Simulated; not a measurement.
# Nb3Au2 (I4/mmm): convergence with k mesh

Aim: find how far k mesh must go before the results for Nb3Au2 settle, at r2SCAN. This setting moves, with any that are tied to it; all else stays.

Program: an electronic-structure code. These are calculated values, not measurements. Logs are shortened: lines on timing, memory, paths and dates and some standing lists are left out, and cuts for length are marked.

**1. The structure**

Symmetry: I4/mmm, No. 139, tetragonal system. Conventional cell: a = 3.380 Å, b = 3.380 Å, c = 15.180 Å, α = 90.00°, β = 90.00°, γ = 90.00°. Au (site symmetry 4mm) is surrounded by 6 Nb at 2.83 to 3.04 Å and 4 Au at 2.83 Å. Nb (site symmetry 4/mmm) has 8 Nb at 2.83 Å and 2 Au at 3.04 Å as nearest neighbours. Around Nb (site symmetry 4mm) lie 5 Nb at 2.83 to 3.04 Å and 5 Au at 2.83 to 3.04 Å.

**2. With k mesh 3 × 3 × 3**

The input, input.yaml:

```yaml
crystal:
  lattice:
    - [-1.69, 1.69, 7.59]
    - [1.69, -1.69, 7.59]
    - [1.69, 1.69, -7.59]
  atoms:
    - { symbol: Au, position: [0.8, 0.8, 0.0] }
    - { symbol: Au, position: [0.2, 0.2, 0.0] }
    - { symbol: Nb, position: [0.0, 0.0, 0.0] }
    - { symbol: Nb, position: [0.6, 0.6, 0.0] }
    - { symbol: Nb, position: [0.4, 0.4, 0.0] }
hamiltonian:
  xc: r2scan
  pseudopotentials: { kind: nc }
kpoints:
  mp_grid: { grid: [3, 3, 3] }
scf:
  occupations: { method: gaussian, width: 0.05 }
output:
  forces: true
  stress: true
  eigenvalues: true
```

Potentials or basis: NC.

Run with:

```console
> dft run input.yaml --threads 2 --pin off --max-ram 5632MiB --backend cpu --events-out ev --progress --plain --runs-dir out
```

The program printed:

```text
Warning: RAYON_NUM_THREADS=2 ignored (pool sized by the plan → 2); use --threads N
basis.fft_grid_basis auto: the FFT boxes are laid along the combinations [[1, 0, 1], [0, 1, 1], [0, 0, 1]] of the cell's own vectors, 3.380, 3.380 and 7.957 Å long. The dense box has 40×40×90 points. Along the cell's own vectors, as sized, it would have 90×90×90, 5.06 times as many. Of the 16 symmetry operations that the crystal satisfies within crystal.symmetry.tolerance (time reversal apart; of a slab, those that keep its plane) the dense box along the cell's own vectors carries 16, and the one as laid loses 12 of those. basis.fft_grid_basis: typed keeps the cell's own vectors: state it where this run's energies or levels are differenced outside the engine with another run's, or held beside a run that keeps those vectors.
Engine: dft, aarch64-unknown-linux-gnu
Pseudopotentials: kind: nc
Pseudopotential: Au, nc, valence charge 19, recommended cutoff 1034.032677 eV (normal), Au.nc.paw
Pseudopotential: Nb, nc, valence charge 13, recommended cutoff 1115.666836 eV (normal), Nb.nc.paw
Functional definition: r2SCAN
  parameter k0 = 0.174
  parameter k1 = 0.065
  parameter a1 = 4.9479
  exchange = r2scan_x(k0 = k0, k1 = k1, a1 = a1)
  correlation = r2scan_c
Crystal: 5 atoms, lattice volume = 86.711 Å³
Basis set: ecut = 1115.666836 eV, 7329 PW (Γ), FFT grids on a1+a3, a2+a3, a3, exchange–correlation on 160×160×360 points (64 copies of the dense FFT grid, shifted against one another)
Bands: 47, of which v1, the nominal top of the filled ones, is band 39 counted from 1 (38 counted from 0)
Symmetry: 16 space group operations
Space group: I4/mmm (ITA 139), of the structure as read, at distance tolerance 4.4e-5 Å
k-points: 6 of 27
Non-local potential: Au, projectors of the file, l = 0: 2, l = 1: 2, l = 2: 2, l = 3: 2
Non-local potential: Nb, projectors of the file, l = 0: 2, l = 1: 2, l = 2: 2, l = 3: 1
Initial density: superposition of atomic densities (chi_scale 0.1, normalization cell, long waves kept (reshape's long-wave potential 0.81 eV rms))
Initial wavefunctions: pseudopotential atomic-orbital guess
Functional: x = r2scan, c = r2scan; τ floored in thin density (d = 2e-4 eV/Å³)
SCF iter   1: F=—  HF=-14049.509611 eV  |F-HF|=—  |Δ(HF+E_count)|=         —  Δρ=6.26e-1  dr2=1.81e3  dr2_τ=2.08e2  ethr=3.10e-3  ⟨swp⟩=9.7  Hψ=1464  notcnv=0
preconditioner: auto → Resta (q_TF=auto, 2.675 Å⁻¹)  ε∞=15.9  [insulator: Δε(μ)=0.162 eV  Ē_g=6.294 eV  σ=0.050 eV  W_gap=0.90  n_scr=26 (ndim 8)  ℏωp=24.3 eV  f_vac=0.000  D(μ)=5.77/eV (n_scr^D=60)  ε∞_Penn≈15.9]
SCF iter   2: F=—  HF=-13983.487320 eV  |F-HF|=—  |Δ(HF+E_count)|=    6.60e1  Δρ=2.73e-1  dr2=1.23e2  dr2_τ=3.89e2  ethr=3.10e-3  ⟨swp⟩=7.0  Hψ=1320  notcnv=0  defer=17
SCF iter   3: F=—  HF=-13965.122655 eV  |F-HF|=—  |Δ(HF+E_count)|=    1.84e1  Δρ=1.41e-1  dr2=2.74e1  dr2_τ=4.56e0  ethr=3.10e-3  ⟨swp⟩=6.3  Hψ=882  notcnv=0  defer=13
automatic band count: iteration 3 solves 46 bands in place of 47: the levels show a gap, and the empty bands left out lie too high to hold charge; the band table lists the bands solved (type scf.n_extra_bands for more)
SCF iter   4: F=—  HF=-13963.924415 eV  |F-HF|=—  |Δ(HF+E_count)|=    1.20e0  Δρ=1.54e-1  dr2=5.04e1  dr2_τ=1.44e1  ethr=3.10e-3  ⟨swp⟩=6.5  Hψ=913  notcnv=0  defer=14
automatic band count: iteration 4 solves 45 bands in place of 46: the levels show a gap, and the empty bands left out lie too high to hold charge; the band table lists the bands solved (type scf.n_extra_bands for more)
SCF iter   5: F=—  HF=-13959.700647 eV  |F-HF|=—  |Δ(HF+E_count)|=    4.22e0  Δρ=5.42e-2  dr2=8.21e0  dr2_τ=6.37e-1  ethr=3.10e-3  ⟨swp⟩=6.0  Hψ=663  notcnv=0  defer=5
SCF iter   6: F=—  HF=-13958.922918 eV  |F-HF|=—  |Δ(HF+E_count)|=   7.78e-1  Δρ=1.45e-2  dr2=4.68e-1  dr2_τ=2.96e-2  ethr=3.10e-3  ⟨swp⟩=3.5  Hψ=507  notcnv=0  defer=7
SCF iter   7: F=—  HF=-13958.908060 eV  |F-HF|=—  |Δ(HF+E_count)|=   1.49e-2  Δρ=1.01e-2  dr2=2.67e-1  dr2_τ=4.12e-2  ethr=6.08e-4  ⟨swp⟩=2.0  Hψ=322  notcnv=0  defer=7
SCF iter   8: F=—  HF=-13958.882189 eV  |F-HF|=—  |Δ(HF+E_count)|=   2.59e-2  Δρ=4.59e-3  dr2=4.79e-2  dr2_τ=6.91e-3  ethr=3.46e-4  ⟨swp⟩=2.8  Hψ=379  notcnv=0  defer=7
SCF iter   9: F=—  HF=-13958.877401 eV  |F-HF|=—  |Δ(HF+E_count)|=   4.79e-3  Δρ=5.66e-4  dr2=4.70e-4  dr2_τ=1.10e-4  ethr=6.23e-5  ⟨swp⟩=7.7  Hψ=800  notcnv=0  defer=10
automatic band count: iteration 9 solves 47 bands in place of 45: the levels no longer show a gap clear of their residuals, so the SCF keeps every band
SCF iter  10: F=—  HF=-13958.877367 eV  |F-HF|=—  |Δ(HF+E_count)|=   3.38e-5  Δρ=3.35e-4  dr2=1.91e-4  dr2_τ=5.54e-5  ethr=6.10e-7  ⟨swp⟩=2.5  Hψ=514  notcnv=0  defer=10
SCF iter  11: F=—  HF=-13958.877357 eV  |F-HF|=—  |Δ(HF+E_count)|=   9.69e-6  Δρ=5.94e-5  dr2=8.08e-6  dr2_τ=1.10e-6  ethr=2.48e-7  ⟨swp⟩=2.0  Hψ=374  notcnv=0  defer=10
SCF iter  12: F=—  HF=-13958.877510 eV  |F-HF|=—  |Δ(HF+E_count)|=   1.53e-4  Δρ=1.51e-5  dr2=4.27e-7  dr2_τ=1.46e-7  ethr=1.05e-8  ⟨swp⟩=2.3  Hψ=494  notcnv=0  defer=10
SCF iter  13: F=-13958.877510 eV  HF=-13958.877510 eV  |F-HF|=3.09e-8  |Δ(HF+E_count)|=   5.45e-9  Δρ=6.81e-6  dr2=4.31e-8  dr2_τ=2.75e-8  ethr=1.30e-10  ⟨swp⟩=12.8  Hψ=1655  notcnv=0
SCF 1 converged in 13 iterations: F = -13958.877510 eV  dr2 = 4.31e-8
SCF converged after 13 iterations
Free energy (F): -13958.877510 eV
Harris-Foulkes:  -13958.877510 eV  (|F-HF|=3.09e-8)
Internal energy: -13958.867437 eV  (E = F + TS)
E sigma→0 (E₀):  -13958.872474 eV
Entropy (-TS):   -0.010073 eV (-2.015 meV/atom)
Fermi energy:    19.858610 eV
--- Per-component energies (eV) ---
  E_band       = -685.303399
  E_kinetic    = 3771.944510
  E_local      = -8041.966924  (includes V_loc(G=0)·N_el)
  E_nonlocal   = 841.742856
  E_hartree    = 2342.665237
  E_xc         = -3329.235197
  E_vxc        = -2070.786246  (∫ρ·V_xc dr)
  E_vtau       = 128.432476  (kinetic-family band-sum trace: ∫τ·v_τ [+ j·A + Jᵃ·Aᵃ] dr)
  E_ewald      = -9544.017919
  E_smearing   = -0.010073  (= −TS)
  E_closure    = 0.000000  (closes the sum)
  Σ components = -13958.877510   (vs F -13958.877510, Δ=0.00e0)
--- Forces (eV/Å), atoms counted from 1 ---
  atom   1  Au     0.00000000     0.00000000    -0.07290483
  atom   2  Au     0.00000000     0.00000000     0.07290483
  atom   3  Nb    -0.00000000     0.00000000    -0.00000000
  atom   4  Nb     0.00000000     0.00000000     0.05706045
  atom   5  Nb     0.00000000    -0.00000000    -0.05706045
  max |Σ_I F_I| component: 2.08e-17 eV/Å
--- Stress (GPa, compression-positive) ---
        4.566840      -0.000000      -0.000000
       -0.000000       4.566840      -0.000000
        0.000000       0.000000       4.024807
  P = ⅓ Tr σ = 4.3862 GPa (43.862 kbar)
--- Band table (eV; the first three rows and the last of 6) ---
  k-point 0: bands = ["-88.6522", "-88.6398", "-39.5218", "-39.4554", "-39.4535", "-39.4535", "-39.3602", "-39.3602", "-37.0552", "-36.9855", "-36.2217", "-12.5851", "-12.4643", "-12.4643", "-12.4243", "-12.2552", "-12.2552", "-11.6507", "-11.3692", "-11.3692", "10.5708", "12.7473", "12.9650", "14.1434", "14.2146", "14.3206", "14.3206", "14.4301", "14.6225", "15.3189", "15.3189", "15.8877", "15.9722", "16.6437", "17.3535", "18.8068", "19.8572", "19.9371", "19.9371", "20.5590", "20.5590", "21.9523", "22.0103", "22.0103", "22.2428", "22.3576", "23.4091"]
  k-point 1: bands = ["-88.6471", "-88.6440", "-39.5115", "-39.4878", "-39.4756", "-39.4348", "-39.3751", "-39.3623", "-36.9962", "-36.9636", "-36.2354", "-12.7158", "-12.7138", "-12.5377", "-12.4843", "-12.4018", "-12.2643", "-11.6172", "-11.4853", "-11.4125", "12.7075", "13.2150", "13.2830", "13.5644", "13.8773", "14.4285", "14.7874", "14.8713", "15.4025", "15.4825", "16.0181", "16.8075", "17.2774", "17.6995", "18.2184", "18.3089", "18.5279", "18.6515", "19.3585", "20.8953", "21.0918", "21.1295", "22.1982", "22.9265", "22.9948", "23.4194", "24.3638"]
  k-point 2: bands = ["-88.6488", "-88.6427", "-39.5202", "-39.5070", "-39.4291", "-39.4075", "-39.3825", "-39.3811", "-37.0141", "-36.9738", "-36.2402", "-12.7790", "-12.6582", "-12.4609", "-12.3260", "-12.2857", "-12.2397", "-11.5051", "-11.4936", "-11.4813", "12.0352", "12.6839", "13.6242", "13.6609", "13.6936", "13.8397", "13.9828", "15.2099", "15.5461", "15.5567", "15.8509", "16.1098", "16.6973", "17.6074", "18.1784", "18.2241", "18.5449", "19.0121", "19.8727", "20.2102", "21.0256", "21.5748", "21.8843", "21.9163", "22.3871", "23.4124", "23.9533"]
  k-point 5: bands = ["-88.6488", "-88.6427", "-39.5202", "-39.5071", "-39.4291", "-39.4075", "-39.3825", "-39.3811", "-37.0133", "-36.9745", "-36.2403", "-12.7767", "-12.6577", "-12.4618", "-12.3257", "-12.2883", "-12.2400", "-11.5054", "-11.4936", "-11.4805", "12.0982", "12.6901", "13.6396", "13.6397", "13.7198", "13.8428", "13.9848", "15.2739", "15.4623", "15.5895", "15.7979", "15.8166", "16.3883", "17.6683", "17.9607", "18.5791", "19.1730", "19.2752", "19.6385", "20.6866", "20.7669", "20.9767", "21.9609", "22.0061", "22.4229", "23.3064", "24.1220"]
```

It took 12 s on 2 threads of Arm Neoverse V1, shared host; peak memory 1 GiB.

What came out:

- Free energy: -13958.8775 eV
- Pressure: 4.4 GPa
- Largest force: 0.073 eV/Å
- Band gap on the k mesh: none (metal or under the smearing width)

**3. With k mesh 4 × 4 × 4**

Changes to input.yaml since step 2:

```diff
@@ -15,3 +15,3 @@
 kpoints:
-  mp_grid: { grid: [3, 3, 3] }
+  mp_grid: { grid: [4, 4, 4] }
 scf:
```

Potentials or basis: NC.

Run with:

```console
> dft run input.yaml --threads 2 --pin off --max-ram 5632MiB --backend cpu --events-out ev --progress --plain --runs-dir out
```

It took 20 s on 2 threads of Arm Neoverse V1, shared host; peak memory 1.1 GiB.

What came out:

- Free energy: -13959.0465 eV
- Pressure: 4.0 GPa
- Largest force: 0.320 eV/Å
- Band gap on the k mesh: none (metal or under the smearing width)

**4. With k mesh 5 × 5 × 5**

Changes to input.yaml since step 3:

```diff
@@ -15,3 +15,3 @@
 kpoints:
-  mp_grid: { grid: [4, 4, 4] }
+  mp_grid: { grid: [5, 5, 5] }
 scf:
```

Run with:

```console
> dft run input.yaml --threads 2 --pin off --max-ram 5632MiB --backend cpu --events-out ev --progress --plain --runs-dir out
```

It took 25 s on 2 threads of Arm Neoverse V1, shared host; peak memory 1.1 GiB.

What came out:

```yaml
Free_energy: -13958.9732 eV
Pressure: 3.9 GPa
Largest_force: 0.096 eV/Å
Band_gap_on_the_k_mesh: none (metal or under the smearing width)
```

**5. With k mesh 6 × 6 × 6**

Changes to input.yaml since step 4:

```diff
@@ -15,3 +15,3 @@
 kpoints:
-  mp_grid: { grid: [5, 5, 5] }
+  mp_grid: { grid: [6, 6, 6] }
 scf:
```

Run with:

```console
> dft run input.yaml --threads 2 --pin off --max-ram 5632MiB --backend cpu --events-out ev --progress --plain --runs-dir out
```

Wall time 42 s (2 threads of Arm Neoverse V1, shared host); peak memory 1.2 GiB.

What came out:

```
Free energy            : -13959.0074 eV
Pressure               : 3.9 GPa
Largest force          : 0.248 eV/Å
Band gap on the k mesh : none (metal or under the smearing width)
```

**6. With k mesh 8 × 8 × 8**

Changes to input.yaml since step 5:

```diff
@@ -15,3 +15,3 @@
 kpoints:
-  mp_grid: { grid: [6, 6, 6] }
+  mp_grid: { grid: [8, 8, 8] }
 scf:
```

Potentials or basis: NC.

Run with:

```console
> dft run input.yaml --threads 2 --pin off --max-ram 5632MiB --backend cpu --events-out ev --progress --plain --runs-dir out
```

Run time: 68 s. Hardware: 2 threads of Arm Neoverse V1, shared host; peak memory 1.4 GiB.

The run converged. Its results:

```
Free energy            : -13959.0186 eV
Pressure               : 4.0 GPa
Largest force          : 0.092 eV/Å
Band gap on the k mesh : none (metal or under the smearing width)
```

**7. With k mesh 10 × 10 × 10**

Changes to input.yaml since step 6:

```diff
@@ -15,3 +15,3 @@
 kpoints:
-  mp_grid: { grid: [8, 8, 8] }
+  mp_grid: { grid: [10, 10, 10] }
 scf:
```

Run with:

```console
> dft run input.yaml --threads 2 --pin off --max-ram 5632MiB --backend cpu --events-out ev --progress --plain --runs-dir out
```

It took 1.9 min on 2 threads of Arm Neoverse V1, shared host; peak memory 1.6 GiB.

Results (log left out):

* Free energy: -13959.0163 eV
* Pressure: 3.8 GPa
* Largest force: 0.077 eV/Å
* Band gap on the k mesh: none (metal or under the smearing width)

**8. With k mesh 12 × 12 × 12**

Changes to input.yaml since step 7:

```diff
@@ -15,3 +15,3 @@
 kpoints:
-  mp_grid: { grid: [10, 10, 10] }
+  mp_grid: { grid: [12, 12, 12] }
 scf:
```

Run with:

```console
> dft run input.yaml --threads 2 --pin off --max-ram 5632MiB --backend cpu --events-out ev --progress --plain --runs-dir out
```

Wall time 3.1 min (2 threads of Arm Neoverse V1, shared host); peak memory 2 GiB.

It converged, with:

```yaml
Free_energy: -13959.0205 eV
Pressure: 3.9 GPa
Largest_force: 0.094 eV/Å
Band_gap_on_the_k_mesh: none (metal or under the smearing width)
```

**9. With k mesh 15 × 15 × 15**

Changes to input.yaml since step 8:

```diff
@@ -15,3 +15,3 @@
 kpoints:
-  mp_grid: { grid: [12, 12, 12] }
+  mp_grid: { grid: [15, 15, 15] }
 scf:
```

Potentials or basis: NC.

Run with:

```console
> dft run input.yaml --threads 2 --pin off --max-ram 5632MiB --backend cpu --events-out ev --progress --plain --runs-dir out
```

It took 5.3 min on 2 threads of Arm Neoverse V1, shared host; peak memory 2.8 GiB.

Results (log left out):

```yaml
Free_energy: -13959.0181 eV
Pressure: 3.8 GPa
Largest_force: 0.086 eV/Å
Band_gap_on_the_k_mesh: none (metal or under the smearing width)
```

**10. With k mesh 18 × 18 × 18**

Changes to input.yaml since step 9:

```diff
@@ -15,3 +15,3 @@
 kpoints:
-  mp_grid: { grid: [15, 15, 15] }
+  mp_grid: { grid: [18, 18, 18] }
 scf:
```

Run with:

```console
> dft run input.yaml --threads 2 --pin off --max-ram 5632MiB --backend cpu --events-out ev --progress --plain --runs-dir out
```

It took 8.8 min on 2 threads of Arm Neoverse V1, shared host; peak memory 4.2 GiB.

The run converged. Its results:

- Free energy: -13959.0171 eV
- Pressure: 3.8 GPa
- Largest force: 0.084 eV/Å
- Band gap on the k mesh: none (metal or under the smearing width)

**11. Result**

```
      k mesh  energy less the tightest run, at zero smearing (meV/atom)  pressure (GPa)  largest force (eV/Å)  SCF cycles  CPU time (s)  peak memory (GiB)
   3 × 3 × 3                                                      28.50            4.39                 0.073          13            23                  1
   4 × 4 × 4                                                      -5.77            3.97                 0.320          13            39                1.1
   5 × 5 × 5                                                       8.98            3.89                 0.096          12            49                1.1
   6 × 6 × 6                                                       2.09            3.92                 0.248          13            83                1.2
   8 × 8 × 8                                                      -0.42            3.99                 0.092          12           140                1.4
10 × 10 × 10                                                       0.20            3.84                 0.077          12           230                1.6
12 × 12 × 12                                                      -0.72            3.85                 0.094          12           370                  2
15 × 15 × 15                                                      -0.16            3.84                 0.086          12           630                2.8
18 × 18 × 18                                                       0.00            3.85                 0.084          12          1100                4.2
```

Against the tightest run, the energy stays within 1 meV/atom from 8 × 8 × 8 on; the pressure stays within 0.1 GPa from 10 × 10 × 10 on; the largest force stays within 0.005 eV/Å from 15 × 15 × 15 on. Meshes of other sizes hit other points, so gaps and Fermi surfaces needn't settle smoothly. The tightest run that finished is the yardstick and may itself not be fully converged.

